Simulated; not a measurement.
# Ta: response to strain

Aim: deform Ta (zz strain of -1 %) and compute stress, forces and field gradients with LAPW, PAW and all-electron datasets made for the crystal.

Computed with an electronic-structure code (DFT PBEsol, scalar-relativistic, unless a step's input says otherwise).

## Step 1: Starting point

The structure is cubic, space group Fm-3m (No. 225). The conventional cell has a = 4.220 Å, b = 4.220 Å, c = 4.220 Å, α = 90.00°, β = 90.00°, γ = 90.00°. Ta (site symmetry m-3m) is surrounded by 12 Ta at 2.98 Å.

As a file:

```
CELL_PARAMETERS angstrom
0.00000 2.11000 2.11000
2.11000 0.00000 2.11000
2.11000 2.11000 0.00000
ATOMIC_POSITIONS crystal
Ta 0.00000 0.00000 0.00000
```

## Step 2: After the deformation

Space group Fm-3m before, I4/mmm after.

## Step 3: All-electron LAPW

input.yaml reads:

```yaml
crystal:
  lattice:
    - [0.0, 2.11, 2.0889]
    - [2.11, 0.0, 2.0889]
    - [2.11, 2.11, 0.0]
  atoms:
    - { symbol: Ta, position: [0.0, 0.0, 0.0] }
kpoints:
  mp_grid: { grid: [15, 15, 15] }
  band_path:
    path:
      - [0.0, 0.0, 0.0]
      - [0.0, 0.5, 0.5]
      - [0.25, 0.75, 0.5]
      - [0.0, 0.5, 0.0]
      - [0.0, 0.0, 0.0]
      - [0.5, 0.5, 0.0]
      - [0.3775380063, 0.6224619937, 0.0]
      - [-0.3775380063, 0.3775380063, 0.0]
      - [0.0, 0.0, 0.0]
    npoints: 5
scf:
  occupations: { method: fermi_dirac, width: 0.08 }
hamiltonian:
  xc: pbesol
  pseudopotentials: { kind: all_electron, lapw: { basis_error: 0.0005 } }
output:
  forces: true
  stress: true
  eigenvalues: true
```

The run is started by

```
$ dft run input.yaml --threads 1 --pin off --max-ram 3072MiB --backend cpu --events-out ev --progress --plain --runs-dir out
```

Log, shortened:

```text
LAPW: plane waves up to 8.209 Å⁻¹, error target 5.0e-4 eV per atom; small_component_spin mean_spin; Ta in spheres of 1.485 Å, 37 of its electrons in bands, Dirac shells []
[...]
Pseudopotentials: kind: all_electron
Pseudopotential: Ta, LAPW, valence charge 37, Koelling and Harmon's equation, gaussian nucleus
Functional definition: PBEsol
[...]
Crystal: 1 atoms, lattice volume = 18.600 Å³
Basis set: ecut = 256.7290207676392 eV, 169 PW (Γ), exchange–correlation at level 2
Bands: 23, of which v1, the nominal top of the filled ones, is band 19 counted from 1 (18 counted from 0)
Symmetry: 16 space group operations
Space group: I4/mmm (ITA 139), of the structure as read, at distance tolerance 2.6e-5 Å
k-points: 288 of 3375
[...]
SCF iter   1: F=—  HF=-424443.295000 eV  |F-HF|=—  |Δ(HF+E_count)|=         —  Δρ=2.74e-2  dr2=8.28e-2  ethr=2.22e-4  ⟨swp⟩=3.0  Hψ=41930  notcnv=0
[...]
the basis was enlarged: its passes take 321.1 KiB over the memory plan, 1 of 1 planned eigensolver slots
[...]
SCF iter   8: F=-424443.117260 eV  HF=-424443.117260 eV  |F-HF|=3.05e-8  |Δ(HF+E_count)|=   3.56e-7  Δρ=2.01e-5  dr2=7.19e-8  ethr=4.37e-9  ⟨swp⟩=2.0  Hψ=19571  notcnv=0
[...]
NSCF: frozen V_eff on 41 k-points
SCF converged after 8 iterations
Free energy (F): -424443.117260 eV
[...]
E sigma→0 (E₀):  -424443.103254 eV
Entropy (-TS):   -0.028013 eV (-28.013 meV/atom)
Fermi energy:    24.141874 eV
[...]
--- Forces (eV/Å), atoms counted from 1 ---
  atom   1  Ta     0.00000000     0.00000000    -0.00000000
[...]
--- Stress (GPa, compression-positive) ---
       -3.525162       0.000000       0.000000
        0.000000      -3.525162      -0.000000
        0.000000      -0.000000      -5.053302
  P = ⅓ Tr σ = -4.0345 GPa (-40.345 kbar)
--- Band table (eV; the first three rows and the last of 288) ---
  k-point 0: bands = ["-192.0858", "-192.0827", "-192.0640", "-192.0640", "-192.0639", "-43.3816", "-9.3701", "-9.3701", "-9.3700", "4.8349", "4.8357", "4.8357", "4.8375", "4.8984", "4.8984", "4.9009", "15.9796", "24.5298", "24.5298", "24.6602", "27.5083", "27.6923", "36.3248"]
[...]
```

Run time: 34 s. Hardware: 1 thread of Arm Neoverse V1, shared host; peak memory 0.51 GiB.

In short: pressure -4.03 GPa; no gap.

## Step 4: Frozen-core PAW

input.yaml reads:

```yaml
crystal:
  lattice:
    - [0.0, 2.11, 2.0889]
    - [2.11, 0.0, 2.0889]
    - [2.11, 2.11, 0.0]
  atoms:
    - { symbol: Ta, position: [0.0, 0.0, 0.0] }
kpoints:
  mp_grid: { grid: [15, 15, 15] }
scf:
  occupations: { method: fermi_dirac, width: 0.08 }
hamiltonian:
  xc: pbesol
  pseudopotentials: { kind: paw }
output:
  forces: true
  stress: true
  eigenvalues: true
  efg: { contact_densities: true }
```

The run is started by

```
$ dft run input.yaml --threads 1 --pin off --max-ram 3072MiB --backend cpu --events-out ev --progress --plain --runs-dir out
```

Log, shortened:

```text
Ta: output.efg is read without spin–orbit coupling, which moves field gradients at and beside such atoms by some per cent and up to a factor of two; PAW files take it under magnetization.noncollinear and magnetization.spin_orbit
[...]
Pseudopotentials: kind: paw
Pseudopotential: Ta, paw, valence charge 13, recommended cutoff 420 eV (normal)
Functional definition: PBEsol
[...]
Crystal: 1 atoms, lattice volume = 18.600 Å³
Basis set: ecut = 420 eV, 339 PW (Γ), exchange–correlation on 40×40×40 points (8 copies of the dense FFT grid, shifted against one another)
Bands: 11, of which v1, the nominal top of the filled ones, is band 7 counted from 1 (6 counted from 0)
Symmetry: 16 space group operations
Space group: I4/mmm (ITA 139), of the structure as read, at distance tolerance 2.6e-5 Å
k-points: 288 of 3375
[...]
SCF converged after 6 iterations
Free energy (F): -9806.239439 eV
[...]
E sigma→0 (E₀):  -9806.225448 eV
Entropy (-TS):   -0.027981 eV (-27.981 meV/atom)
Fermi energy:    18.170839 eV
[...]
--- Forces (eV/Å), atoms counted from 1 ---
  atom   1  Ta    -0.00000000     0.00000000    -0.00000000
[...]
--- Stress (GPa, compression-positive) ---
       -3.517723       0.000000      -0.000000
        0.000000      -3.517723      -0.000000
        0.000000      -0.000000      -5.034454
  P = ⅓ Tr σ = -4.0233 GPa (-40.233 kbar)
--- PAW observables at the nuclei: V_zz in 10²¹ V/m², potentials from the cell's mean, atoms counted from 1 ---
  atom   1  Ta V_zz =    +1.551354   η = 0.0000   by run symmetry: allowed
            electrostatic potential = -14500.651167 V   contact ρ = 8144264.708047 e/Å³
--- Band table (eV; the first three rows and the last of 288) ---
  k-point 0: bands = ["-49.3418", "-15.3297", "-15.3297", "-15.3297", "10.0106", "18.5624", "18.5624", "18.6929", "21.5422", "21.7259", "30.3793"]
[...]
```

Run time: 4.6 s. Hardware: 1 thread of Arm Neoverse V1, shared host; peak memory 0.38 GiB.

Read from it: pressure -4.02 GPa; no gap; Vzz Ta 1.55 (η = 0.00) (10²¹ V/m²).

## Step 5: All-electron PAW on datasets made for the crystal

Edit input.yaml of step 4 so:

```diff
@@ -13,3 +13,3 @@
   xc: pbesol
-  pseudopotentials: { kind: paw }
+  pseudopotentials: { kind: all_electron, datasets: crystal }
 output:
```

The run is started by

```
$ dft run input.yaml --threads 1 --pin off --max-ram 3072MiB --backend cpu --events-out ev --progress --plain --runs-dir out
```

Log, shortened:

```text
[...]
Ta: output.efg is read without spin–orbit coupling, which moves field gradients at and beside such atoms by some per cent and up to a factor of two; PAW files take it under magnetization.noncollinear and magnetization.spin_orbit
[...]
Pseudopotentials: kind: all_electron
Pseudopotential: Ta, paw, valence charge 27, recommended cutoff 240 eV (normal), Koelling and Harmon's equation, gaussian nucleus
Functional definition: PBEsol
[...]
Crystal: 1 atoms, lattice volume = 18.600 Å³
Basis set: ecut = 240 eV, 169 PW (Γ), exchange–correlation on 32×32×32 points (8 copies of the dense FFT grid, shifted against one another)
Bands: 11, of which v1, the nominal top of the filled ones, is band 7 counted from 1 (6 counted from 0)
Symmetry: 16 space group operations
Space group: I4/mmm (ITA 139), of the structure as read, at distance tolerance 2.6e-5 Å
k-points: 288 of 3375
[...]
Fermi energy:    24.141851 eV
[...]
  The terms above E_closure are by the made datasets' own strengths, without shells solved beside the bands.
--- Forces (eV/Å), atoms counted from 1 ---
  atom   1  Ta    -0.00000000     0.00000000    -0.00000000
[...]
--- Stress (GPa, compression-positive) ---
       -3.525744       0.000000       0.000000
        0.000000      -3.525744       0.000000
        0.000000       0.000000      -5.053337
  P = ⅓ Tr σ = -4.0349 GPa (-40.349 kbar)
  It holds what live shells' own plane waves past their cutoff add
--- PAW observables at the nuclei: V_zz in 10²¹ V/m², potentials from the cell's mean, atoms counted from 1 ---
  atom   1  Ta V_zz =    +1.489587   η = 0.0000   by run symmetry: allowed
            electrostatic potential = -14497.846042 V   contact ρ = 8140286.198545 e/Å³
--- Band table (eV; the first three rows and the last of 288) ---
  k-point 0: bands = ["-43.3816", "-9.3702", "-9.3702", "-9.3699", "15.9796", "24.5298", "24.5298", "24.6601", "27.5084"]
[...]
```

It took 25 s on 1 thread of Arm Neoverse V1, shared host; peak memory 0.67 GiB.

This run gives: pressure -4.03 GPa; no gap; Vzz Ta 1.49 (η = 0.00) (10²¹ V/m²).

## Step 6: Stress and forces compared

Stress (GPa, compression positive):

```csv
method,xx,yy,zz,yz,xz,xy
LAPW,-3.53,-3.53,-5.05,0.00,0.00,0.00
PAW,-3.52,-3.52,-5.03,0.00,0.00,0.00
crystal datasets,-3.53,-3.53,-5.05,0.00,0.00,0.00
```

| method | pressure (GPa) | Vzz Ta (10²¹ V/m²) | SCF cycles, all passes |
| --- | --- | --- | --- |
| LAPW | -4.03 | – | 8 |
| PAW | -4.02 | 1.55 | 6 |
| crystal datasets | -4.03 | 1.49 | 7 |

## Step 7: Results

| quantity | value |
| --- | --- |
| pressure | LAPW -4.03, PAW -4.02, crystal datasets -4.03 GPa |
| largest shear or deviatoric stress (LAPW) | 1.02 GPa |

The largest part of the stress beyond the pressure is 1.02 GPa in size, in the zz component. No run of the undeformed cell stands beside it, so the pressure holds what the given cell had before the change. PAW: stress within 0.02 GPa of LAPW. Crystal datasets: stress within 0.01 GPa of LAPW. Spin-orbit coupling is left out, though the cell holds Ta; in elements this heavy it can shift bands and gaps by tenths of an eV.
